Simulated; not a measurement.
# BaTa3F: a trial structure relaxed, part 2 of 2

The task: take a trial cell of BaTa3F to zero force and stress.

DFT PBE, scalar-relativistic, plane waves, PAW.

### 4 Relaxation on the finer mesh

The input, input.yaml:

```yaml
crystal:
  lattice:
    - [4.57656156, 0.0, 0.0]
    - [0.0, 4.57656156, 0.0]
    - [0.0, 0.0, 4.57656156]
  atoms:
    - { symbol: Ba, position: [0.5, 0.5, 0.5] }
    - { symbol: Ta, position: [0.5, 0.0, 0.0] }
    - { symbol: Ta, position: [0.0, 0.0, 0.5] }
    - { symbol: Ta, position: [0.0, 0.5, 0.0] }
    - { symbol: F, position: [0.0, 0.0, 0.0] }
basis:
  ecutwfc: 420
kpoints:
  mp_grid: { grid: [8, 8, 8] }
hamiltonian:
  xc: pbe
scf:
  occupations: { method: gaussian, width: 0.1 }
output:
  forces: true
  stress: true
  eigenvalues: true
  write_density: true
  write_potential: true
  elf: true
  volumetric_format: npy
relax:
  adjacent_minimum: "off"
  f_tol: 0.01
  max_steps: 80
  cell: { stress_tol: 0.05 }
```

Started as:

```sh
> dft run input.yaml --threads 1 --pin off --max-ram 2048MiB --backend cpu --events-out ev --progress --plain --runs-dir out
```

Log:

```text
Warning: RAYON_NUM_THREADS=1 ignored (pool sized by the plan → 1); use --threads N
Engine: dft, aarch64-unknown-linux-gnu
Pseudopotentials: kind: paw
Pseudopotential: Ba, paw, valence charge 10, recommended cutoff 420 eV (normal), Ba.paw
Pseudopotential: Ta, paw, valence charge 13, recommended cutoff 420 eV (normal), Ta.paw
Pseudopotential: F, paw, valence charge 7, recommended cutoff 420 eV (normal), F.paw
Functional definition: PBE
  parameter kappa = 0.804
  parameter beta = 0.06672455060314922
  exchange = pbe_x(kappa = kappa, mu = beta*pi^2/3)
  correlation = pbe_c(beta = beta)
Crystal: 5 atoms, lattice volume = 95.856 Å³
Basis set: ecut = 420 eV, 1863 PW (Γ), exchange–correlation on 64×64×64 points (8 copies of the dense FFT grid, shifted against one another)
Bands: 34, of which v1, the nominal top of the filled ones, is band 28 counted from 1 (27 counted from 0)
Symmetry: 48 space group operations
Space group: Pm-3m (ITA 221), of the structure as read, at distance tolerance 4.6e-5 Å
k-points: 35 of 512
Non-local potential: Ba, projectors of the file, l = 0: 3, l = 1: 2, l = 2: 2, l = 3: 2
Non-local potential: Ta, projectors of the file, l = 0: 3, l = 1: 2, l = 2: 2, l = 3: 1
Non-local potential: F, projectors of the file, l = 0: 2, l = 1: 2, l = 2: 1
PAW form: soft (Blöchl's): semilocal exchange-correlation on the pseudo side does not see the compensation charge
PAW one-centre angular grid: Ba, 194 points (default); XC on 64 Gauss nodes
PAW one-centre angular grid: Ta, 590 points (default); XC on 64 Gauss nodes
PAW one-centre angular grid: F, 110 points (default); XC on 64 Gauss nodes
Initial density: superposition of atomic densities (neutral atoms: chi_scale 0, normalization atom), corrected by the library's trained network
Initial wavefunctions: pseudopotential atomic-orbital guess
Functional: x = pbe(κ = 0.804, μ = 0.2195149727645171), c = pbe(β = 0.06672455060314922)
SCF iter   1: F=—  HF=-36547.846837 eV  |F-HF|=—  |Δ(HF+E_count)|=         —  Δρ=1.32e-2  dr2=2.47e-1  ethr=1.77e-3  ⟨swp⟩=5.4  Hψ=5084  notcnv=0
preconditioner: auto → Kerker (q_TF=auto, 2.495 Å⁻¹)  [metal: Δε(μ)=0.043 eV  Ē_g=6.763 eV  σ=0.100 eV  W_gap=0.23  n_scr=26 (ndim 8)  ℏωp=20.1 eV  f_vac=0.000  D(μ)=4.96/eV (n_scr^D=32)]
SCF iter   2: F=—  HF=-36547.803599 eV  |F-HF|=—  |Δ(HF+E_count)|=   4.32e-2  Δρ=6.76e-3  dr2=7.80e-2  ethr=4.40e-4  ⟨swp⟩=1.7  Hψ=1518  notcnv=0  defer=9
SCF iter   3: F=—  HF=-36547.785099 eV  |F-HF|=—  |Δ(HF+E_count)|=   1.85e-2  Δρ=2.35e-3  dr2=8.46e-3  ethr=1.39e-4  ⟨swp⟩=2.0  Hψ=1472  notcnv=0  defer=9
SCF iter   4: F=—  HF=-36547.783369 eV  |F-HF|=—  |Δ(HF+E_count)|=   1.73e-3  Δρ=8.54e-4  dr2=3.88e-4  ethr=1.51e-5  ⟨swp⟩=2.1  Hψ=2053  notcnv=0  defer=9
SCF iter   5: F=—  HF=-36547.783331 eV  |F-HF|=—  |Δ(HF+E_count)|=   3.72e-5  Δρ=9.77e-5  dr2=1.07e-5  ethr=6.94e-7  ⟨swp⟩=2.5  Hψ=2163  notcnv=0  defer=9
SCF iter   6: F=—  HF=-36547.783440 eV  |F-HF|=—  |Δ(HF+E_count)|=   1.09e-4  Δρ=4.40e-5  dr2=1.62e-6  ethr=1.90e-8  ⟨swp⟩=2.0  Hψ=2179  notcnv=0  defer=16
SCF iter   7: F=-36547.783440 eV  HF=-36547.783440 eV  |F-HF|=1.29e-8  |Δ(HF+E_count)|=   5.09e-8  Δρ=5.24e-6  dr2=3.15e-8  ethr=1.79e-10  ⟨swp⟩=11.2  Hψ=9703  notcnv=0
SCF 1 converged in 7 iterations: F = -36547.783440 eV  dr2 = 3.15e-8
relax step   1: F+E_penalty+E_count = -36547.78344032 eV  Δ(F+E_penalty+E_count) = +0.000e0 eV  max|allowed force component| = 1.257e-29 eV/Å  Δτ_max = 0.0000 Å  P = +4.264 GPa  Ω = 95.856 Å³  (7 SCF iters, dr2 threshold 1.00e-7 eV, accepted)
Crystal: 5 atoms, lattice volume = 102.674 Å³
Basis set: ecut = 420 eV, 2007 PW (Γ), exchange–correlation on 64×64×64 points (8 copies of the dense FFT grid, shifted against one another)
Initial density: handed on by an earlier stage of this run
Initial wavefunctions: those handed on with the density
iter 1 solved again at ethr=1.11e-3 eV; its pass at ethr=3.10e-3 eV (dr2=6.24e-1 eV) is discarded
SCF iter   1: F=—  HF=-36547.953017 eV  |F-HF|=—  |Δ(HF+E_count)|=         —  Δρ=1.71e-2  dr2=6.27e-1  ethr=1.11e-3  ⟨swp⟩=1.2  Hψ=6516  notcnv=0
preconditioner: auto → Kerker (q_TF=auto, 2.466 Å⁻¹)  [metal: Δε(μ)=0.011 eV  Ē_g=6.657 eV  σ=0.100 eV  W_gap=0.06  n_scr=26 (ndim 8)  ℏωp=19.4 eV  f_vac=0.000  D(μ)=7.24/eV (n_scr^D=80)]
SCF iter   2: F=—  HF=-36547.844866 eV  |F-HF|=—  |Δ(HF+E_count)|=   1.08e-1  Δρ=6.55e-3  dr2=1.40e-1  ethr=1.11e-3  ⟨swp⟩=2.1  Hψ=2040  notcnv=0
SCF iter   3: F=—  HF=-36547.810337 eV  |F-HF|=—  |Δ(HF+E_count)|=   3.45e-2  Δρ=2.96e-3  dr2=2.50e-2  ethr=2.50e-4  ⟨swp⟩=1.9  Hψ=1563  notcnv=0
SCF iter   4: F=—  HF=-36547.803991 eV  |F-HF|=—  |Δ(HF+E_count)|=   6.35e-3  Δρ=9.36e-4  dr2=4.46e-4  ethr=4.46e-5  ⟨swp⟩=2.0  Hψ=1762  notcnv=0
SCF iter   5: F=—  HF=-36547.804063 eV  |F-HF|=—  |Δ(HF+E_count)|=   7.21e-5  Δρ=1.28e-4  dr2=1.11e-5  ethr=7.96e-7  ⟨swp⟩=2.0  Hψ=1973  notcnv=0
SCF iter   6: F=—  HF=-36547.804065 eV  |F-HF|=—  |Δ(HF+E_count)|=   2.17e-6  Δρ=2.61e-5  dr2=6.56e-7  ethr=1.99e-8  ⟨swp⟩=2.1  Hψ=2090  notcnv=0
SCF iter   7: F=-36547.804065 eV  HF=-36547.804065 eV  |F-HF|=3.71e-9  |Δ(HF+E_count)|=   1.34e-8  Δρ=5.72e-6  dr2=3.83e-8  ethr=8.93e-10  ⟨swp⟩=12.2  Hψ=10519  notcnv=0
SCF 2 converged in 7 iterations: F = -36547.804065 eV  dr2 = 3.83e-8
relax step   2: F+E_penalty+E_count = -36547.80406522 eV  Δ(F+E_penalty+E_count) = -2.062e-2 eV  max|allowed force component| = 8.138e-30 eV/Å  Δτ_max = 0.0000 Å  P = -2.598 GPa  Ω = 102.674 Å³  energy of the carried Pulay correction = -6.107e-3 eV  (7 SCF iters, dr2 threshold 5.00e-7 eV, accepted)
Crystal: 5 atoms, lattice volume = 99.982 Å³
Basis set: ecut = 420 eV, 1935 PW (Γ), exchange–correlation on 64×64×64 points (8 copies of the dense FFT grid, shifted against one another)
iter 1 solved again at ethr=1.43e-4 eV; its pass at ethr=3.10e-3 eV (dr2=8.02e-2 eV) is discarded
SCF iter   1: F=—  HF=-36547.850262 eV  |F-HF|=—  |Δ(HF+E_count)|=         —  Δρ=6.34e-3  dr2=7.93e-2  ethr=1.43e-4  ⟨swp⟩=1.1  Hψ=5773  notcnv=0
preconditioner: auto → Kerker (q_TF=auto, 2.477 Å⁻¹)  [metal: Δε(μ)=0.050 eV  Ē_g=6.575 eV  σ=0.100 eV  W_gap=0.27  n_scr=26 (ndim 8)  ℏωp=19.7 eV  f_vac=0.000  D(μ)=5.63/eV (n_scr^D=56)]
SCF iter   2: F=—  HF=-36547.836367 eV  |F-HF|=—  |Δ(HF+E_count)|=   1.39e-2  Δρ=2.49e-3  dr2=2.05e-2  ethr=1.42e-4  ⟨swp⟩=2.0  Hψ=1465  notcnv=0
SCF iter   3: F=—  HF=-36547.831233 eV  |F-HF|=—  |Δ(HF+E_count)|=   5.13e-3  Δρ=1.12e-3  dr2=3.80e-3  ethr=3.67e-5  ⟨swp⟩=1.9  Hψ=1753  notcnv=0
SCF iter   4: F=—  HF=-36547.830198 eV  |F-HF|=—  |Δ(HF+E_count)|=   1.03e-3  Δρ=3.55e-4  dr2=6.13e-5  ethr=6.79e-6  ⟨swp⟩=2.0  Hψ=1834  notcnv=0
SCF iter   5: F=—  HF=-36547.830233 eV  |F-HF|=—  |Δ(HF+E_count)|=   3.47e-5  Δρ=4.37e-5  dr2=9.76e-7  ethr=1.09e-7  ⟨swp⟩=2.0  Hψ=2135  notcnv=0
SCF iter   6: F=-36547.830233 eV  HF=-36547.830233 eV  |F-HF|=2.55e-8  |Δ(HF+E_count)|=   4.71e-7  Δρ=7.34e-6  dr2=6.28e-8  ethr=8.93e-10  ⟨swp⟩=12.8  Hψ=11386  notcnv=0
SCF 3 converged in 6 iterations: F = -36547.830233 eV  dr2 = 6.28e-8
  Residual-converged pass: ⟨swp⟩=1.2  Hψ=1339  notcnv=0  max |occ|·‖R‖ = 7.1e-9 eV (tolerance 1.0e-8 eV)  dr2=6.28e-8  dr2_onsite=4.34e-9  max |Δocc| = 6.7e-11
relax step   3: F+E_penalty+E_count = -36547.83023330 eV  Δ(F+E_penalty+E_count) = -2.617e-2 eV  max|allowed force component| = 7.389e-30 eV/Å  Δτ_max = 0.0000 Å  P = -0.179 GPa  Ω = 99.982 Å³  energy of the carried Pulay correction = -3.747e-3 eV  (6 SCF iters, dr2 threshold 5.00e-7 eV, accepted)
[... 10 lines left out ...]
relax step   4: F+E_penalty+E_count = -36547.83050816 eV  Δ(F+E_penalty+E_count) = -2.749e-4 eV  max|allowed force component| = 1.091e-29 eV/Å  Δτ_max = 0.0000 Å  P = +0.009 GPa  Ω = 99.788 Å³  energy of the carried Pulay correction = -3.575e-3 eV  (6 SCF iters, dr2 threshold 7.98e-8 eV, accepted)
[... 11 lines left out ...]
relax step   5: F+E_penalty+E_count = -36547.83506013 eV  Δ(F+E_penalty+E_count) = -4.552e-3 eV  max|allowed force component| = 6.271e-30 eV/Å  Δτ_max = 0.0000 Å  P = +0.094 GPa  Ω = 99.788 Å³  stress off target by 9.35e-2 GPa  SCF on the basis re-selected at this cell (its energy is not comparable with the rows above)  (7 SCF iters)
[... 12 lines left out ...]
relax step   6: F+E_penalty+E_count = -36547.83500287 eV  Δ(F+E_penalty+E_count) = +5.726e-5 eV  max|allowed force component| = 3.708e-30 eV/Å  Δτ_max = 0.0000 Å  P = +0.002 GPa  Ω = 99.885 Å³  energy of the carried Pulay correction = -8.581e-5 eV  (6 SCF iters, dr2 threshold 2.19e-8 eV, accepted)
iter 1 solved again at ethr=1.08e-7 eV; its pass at ethr=3.10e-3 eV (dr2=6.06e-5 eV) is discarded
SCF iter   1: F=—  HF=-36547.835089 eV  |F-HF|=—  |Δ(HF+E_count)|=         —  Δρ=2.84e-5  dr2=5.42e-7  ethr=1.08e-7  ⟨swp⟩=3.3  Hψ=8615  notcnv=0
preconditioner: auto → Kerker (q_TF=auto, 2.477 Å⁻¹)  [metal: Δε(μ)=0.030 eV  Ē_g=6.624 eV  σ=0.100 eV  W_gap=0.17  n_scr=26 (ndim 8)  ℏωp=19.7 eV  f_vac=0.000  D(μ)=6.38/eV (n_scr^D=80)]
SCF iter   2: F=—  HF=-36547.835133 eV  |F-HF|=—  |Δ(HF+E_count)|=   4.37e-5  Δρ=2.05e-5  dr2=2.22e-7  ethr=9.67e-10  ⟨swp⟩=3.0  Hψ=2907  notcnv=0
SCF iter   3: F=—  HF=-36547.835133 eV  |F-HF|=—  |Δ(HF+E_count)|=   1.99e-8  Δρ=1.12e-5  dr2=6.54e-8  ethr=3.97e-10  ⟨swp⟩=2.0  Hψ=1293  notcnv=0
SCF iter   4: F=—  HF=-36547.835133 eV  |F-HF|=—  |Δ(HF+E_count)|=  5.68e-10  Δρ=4.06e-6  dr2=8.94e-9  ethr=1.17e-10  ⟨swp⟩=2.0  Hψ=1753  notcnv=0
SCF iter   5: F=—  HF=-36547.835133 eV  |F-HF|=—  |Δ(HF+E_count)|=   1.90e-9  Δρ=1.67e-6  dr2=1.85e-9  ethr=1.60e-11  ⟨swp⟩=2.0  Hψ=1585  notcnv=0
SCF iter   6: F=—  HF=-36547.835133 eV  |F-HF|=—  |Δ(HF+E_count)|=  1.24e-10  Δρ=1.07e-6  dr2=7.76e-10  ethr=3.30e-12  ⟨swp⟩=1.1  Hψ=1198  notcnv=0
SCF iter   7: F=—  HF=-36547.835133 eV  |F-HF|=—  |Δ(HF+E_count)|=  6.55e-11  Δρ=5.45e-7  dr2=2.05e-10  ethr=1.39e-12  ⟨swp⟩=2.0  Hψ=1399  notcnv=0
SCF iter   8: F=-36547.835133 eV  HF=-36547.835133 eV  |F-HF|=7.28e-12  |Δ(HF+E_count)|=  7.28e-12  Δρ=2.47e-7  dr2=4.44e-11  ethr=1.00e-12  ⟨swp⟩=6.0  Hψ=6232  notcnv=0
SCF 7 converged in 8 iterations: F = -36547.835133 eV  dr2 = 4.44e-11
relax step   7: F+E_penalty+E_count = -36547.83513316 eV  Δ(F+E_penalty+E_count) = -1.303e-4 eV  max|allowed force component| = 8.382e-30 eV/Å  Δτ_max = 0.0000 Å  P = +0.002 GPa  Ω = 99.885 Å³  stress off target by 2.39e-3 GPa  SCF on the basis re-selected at this cell (its energy is not comparable with the rows above)  (8 SCF iters)
basis re-selected at this cell: Δ(F+E_penalty+E_count) = -1.303e-4 eV, ΔP = +0.001 GPa vs the last step (what re-selecting the basis moved, of the pressure what is left beyond the Pulay correction that the steps carried, after the strain that the cell walked since its last selection, with what the two solves' SCF thresholds leave and, on support functions, any second-order correction that the steps lacked; it is no measure of the basis error at this ecutwfc). This SCF's stress stands 2.39e-3 GPa from its target on what of the cell is left free (relax.cell.stress_tol is 5.00e-2 GPa) and its largest allowed force component is 8.38e-30 eV/Å (relax.f_tol is 1.00e-2 eV/Å): within both
SCF converged after 8 iterations
Free energy (F): -36547.835133 eV
Harris-Foulkes:  -36547.835133 eV  (|F-HF|=7.28e-12)
Internal energy: -36547.803204 eV  (E = F + TS)
E sigma→0 (E₀):  -36547.819168 eV
Entropy (-TS):   -0.031929 eV (-6.386 meV/atom)
Fermi energy:    15.084062 eV
--- Per-component energies (eV) ---
  E_band       = -465.610165
  E_kinetic    = 1469.750674
  E_local      = -2998.709239  (includes V_loc(G=0)·N_el)
  E_nonlocal   = 174.614528
  E_hartree    = 1085.747036
  E_xc         = -899.668245
  E_vxc        = -845.829380  (∫ρ·V_xc dr)
  E_paw        = -30614.171621  (= ΣΔE_a)
  E_vpaw       = -436.933135  (= ΣTr[D̂ρ^β])
  E_aug_tail   = 0.002528  (compensation charges beyond the density's cutoff)
  E_ewald      = -4765.368865
  E_smearing   = -0.031929  (= −TS)
  E_closure    = 0.000000  (closes the sum)
  Σ components = -36547.835133   (vs F -36547.835133, Δ=0.00e0)
--- Forces (eV/Å), atoms counted from 1 ---
  atom   1  Ba     0.00000000     0.00000000     0.00000000
  atom   2  Ta     0.00000000     0.00000000    -0.00000000
  atom   3  Ta     0.00000000    -0.00000000     0.00000000
  atom   4  Ta     0.00000000    -0.00000000     0.00000000
  atom   5  F     -0.00000000    -0.00000000     0.00000000
  max |Σ_I F_I| component: 1.59e-29 eV/Å
--- Stress (GPa, compression-positive) ---
        0.002389       0.000000      -0.000000
        0.000000       0.002389      -0.000000
       -0.000000      -0.000000       0.002389
  P = ⅓ Tr σ = 0.0024 GPa (0.024 kbar)
--- Band table (eV; the first three rows and the last of 35) ---
  k-point 0: bands = ["-53.5241", "-53.4995", "-53.4995", "-20.2480", "-20.2480", "-20.2480", "-19.8490", "-19.8490", "-19.8490", "-19.8396", "-19.8396", "-19.8396", "-13.0349", "-11.3605", "3.1456", "3.1456", "3.1456", "5.6713", "5.6713", "5.6713", "9.7377", "11.6829", "11.6829", "12.2380", "12.2380", "12.2380", "15.0357", "15.4349", "15.4349", "15.4349", "16.8741", "16.8741", "18.5970", "18.7850"]
  k-point 1: bands = ["-53.5233", "-53.5003", "-53.4995", "-20.2485", "-20.2445", "-20.2445", "-19.8510", "-19.8510", "-19.8495", "-19.8486", "-19.8412", "-19.8412", "-13.0083", "-11.3555", "3.0624", "3.1359", "3.1359", "5.5114", "5.6525", "5.6525", "9.9820", "11.8270", "11.8394", "12.3031", "12.4006", "12.4006", "15.1016", "15.2840", "15.5395", "15.5395", "16.8488", "16.8822", "17.7584", "17.7584"]
  k-point 2: bands = ["-53.5210", "-53.5026", "-53.4995", "-20.2497", "-20.2358", "-20.2358", "-19.8704", "-19.8582", "-19.8582", "-19.8507", "-19.8429", "-19.8429", "-12.9438", "-11.3435", "2.8737", "3.1125", "3.1125", "5.1574", "5.6087", "5.6087", "10.6081", "12.2324", "12.2376", "12.4852", "12.8649", "12.8649", "14.9082", "15.1149", "15.8302", "15.8302", "16.4259", "16.6581", "16.6581", "16.8377"]
  k-point 34: bands = ["-53.5076", "-53.5076", "-53.5076", "-20.5985", "-20.0630", "-20.0630", "-19.9873", "-19.9873", "-19.9873", "-19.7591", "-19.7591", "-19.7591", "-12.5164", "-11.3249", "2.9562", "2.9562", "2.9562", "4.4886", "4.4886", "4.4886", "12.0113", "12.0113", "12.0113", "13.2707", "14.6665", "14.6665", "14.6665", "16.0611", "16.0611", "17.0747", "17.0747", "17.0747", "17.2664", "17.2664"]
--- Relaxed structure (5 steps of the walk, 5 accepted, 2 SCFs on fresh bases) ---
  F+E_penalty+E_count = -36547.83513316 eV   max|allowed force component| = 8.382e-30 eV/Å   (the final SCF, on the basis selected at the relaxed cell)
  cell:  # Å, volume = 99.8846 Å³
    - [4.639803208615376, 2.8246972517679458e-33, -1.6691392851356043e-33]
    - [2.8246972517679458e-33, 4.639803208615376, 6.419766481290786e-35]
    - [-1.2839532962581576e-34, 1.2839532962581572e-34, 4.639803208615376]
  atoms:
    - { symbol: Ba, position: [0.5, 0.5, 0.5] }
    - { symbol: Ta, position: [0.5, -2.7616618053535975e-36, -3.331528527078653e-36] }
    - { symbol: Ta, position: [8.416493121071003e-36, 3.068513117279346e-37, 0.5] }
    - { symbol: Ta, position: [8.416493121061046e-36, 0.5, -2.454810493638015e-36] }
    - { symbol: F, position: [1.5430237388629276e-35, -6.706892955865523e-36, -1.5780924601862415e-36] }
```

It took 55 s on 1 thread of Arm Neoverse V1, shared host; peak memory 0.41 GiB.

The steps of the relaxation:

```csv
step,energy from step 1 (eV/cell),largest force component (eV/Å),pressure (GPa),volume (Å³)
1,0.0000,0.0000,4.26,95.86
2,-0.0206,0.0000,-2.60,102.67
3,-0.0468,0.0000,-0.18,99.98
4,-0.0471,0.0000,0.01,99.79
5,-0.0516,0.0000,0.09,99.79
6,-0.0516,0.0000,0.00,99.88
7,-0.0517,0.0000,0.00,99.88
```

Step 1 is the start. Steps 5, 7 each repeat the geometry before them on a plane-wave basis chosen anew, so the energy can jump there without any move.

|  | before | after | change |
| --- | --- | --- | --- |
| a (Å) | 4.577 | 4.640 | +1.4 % |
| b (Å) | 4.577 | 4.640 | +1.4 % |
| c (Å) | 4.577 | 4.640 | +1.4 % |
| volume (Å³/atom) | 19.17 | 19.98 | +4.2 % |
| shortest distance (Å) | 2.288 | 2.320 | +1.4 % |
| space group (0.01 Å) | Pm-3m | Pm-3m | same |

Forces and stress were held to the start's 48 operations: a distortion of lower symmetry was not tested.

Density in a lattice plane of the grid's cell (edges 4.64 and 4.64 Å, at 0.000 of the third edge), which holds Ta and F.

Ten even steps from ' ' (0.10 e/Å³) to '@' (14.09 e/Å³):
```
##**--..          ::--::::::--::          ..--**
--::..            ..::::::::::..            ..::
                    ..........                  
                                                
                                                
                                                
......                                      ....
::::::..                                  ..::::
::::--::..                              ..::--::
::::--::..                              ..::--::
::::--::..                              ..::--::
::::::..                                  ..::::
......                                      ....
                                                
                                                
                                                
                    ..........                  
--::..            ..::::::::::..            ..::
##**--..          ::--::::::--::          ..--**
@@%%==..        ..::--::::::--::..        ..==%%
```
Columns run along the first of these edges and rows up along the second, over one cell in 24 and 20 even steps from the bottom left corner. Atoms in the plane (fractional): Ta at (0.50, 1.00), Ta at (0.00, 0.50), F at (0.00, 1.00).

ELF in the same plane.

Values, 12 rows by 12 columns:
```
0.76 0.80 0.46 0.06 0.46 0.74 0.51 0.74 0.46 0.06 0.46 0.80
0.67 0.46 0.14 0.16 0.27 0.57 0.62 0.57 0.27 0.16 0.14 0.46
0.03 0.06 0.16 0.43 0.44 0.27 0.21 0.27 0.44 0.43 0.16 0.06
0.49 0.46 0.27 0.44 0.59 0.46 0.35 0.46 0.59 0.44 0.27 0.46
0.51 0.74 0.57 0.27 0.46 0.42 0.36 0.42 0.46 0.27 0.57 0.74
0.00 0.51 0.62 0.21 0.35 0.36 0.30 0.36 0.35 0.21 0.62 0.51
0.51 0.74 0.57 0.27 0.46 0.42 0.36 0.42 0.46 0.27 0.57 0.74
0.49 0.46 0.27 0.44 0.59 0.46 0.35 0.46 0.59 0.44 0.27 0.46
0.03 0.06 0.16 0.43 0.44 0.27 0.21 0.27 0.44 0.43 0.16 0.06
0.67 0.46 0.14 0.16 0.27 0.57 0.62 0.57 0.27 0.16 0.14 0.46
0.76 0.80 0.46 0.06 0.46 0.74 0.51 0.74 0.46 0.06 0.46 0.80
0.42 0.76 0.67 0.03 0.49 0.51 0.00 0.51 0.49 0.03 0.67 0.76
```
Columns run along the first of these edges and rows up along the second, over one cell in 12 and 12 even steps from the bottom left corner. Atoms in the plane (fractional): Ta at (0.50, 1.00), Ta at (0.00, 0.50), F at (0.00, 1.00).

Both are smooth fields of the valence electrons: close to the nuclei they are not physical.


### 5 Summary of results

The summary covers parts 1 to 2. Changes of volume or cell count from the first structure of part 1.

| quantity | value |
| --- | --- |
| symmetry at the end (tolerance 0.05 Å) | space group Pm-3m (No. 221) |
| conventional cell | a = 4.640 Å, b = 4.640 Å, c = 4.640 Å, α = 90.00°, β = 90.00°, γ = 90.00° |
| volume | 19.98 Å³/atom |
| energy over the elements (uncorrected; H, N, O, F and Cl as molecules) | +0.81 eV/atom |
| gap on the mesh | none (metal) |

What this shows: The space group Pm-3m (No. 221) is kept, and the volume per atom grows by 4.2 % from the first guess. The formation energy is positive, so the separate elements lie lower. No finished test with a distortion of lower symmetry is shown, so the end may be a saddle point. Spin-orbit coupling is left out for Ta. Other magnetic orders were not searched.
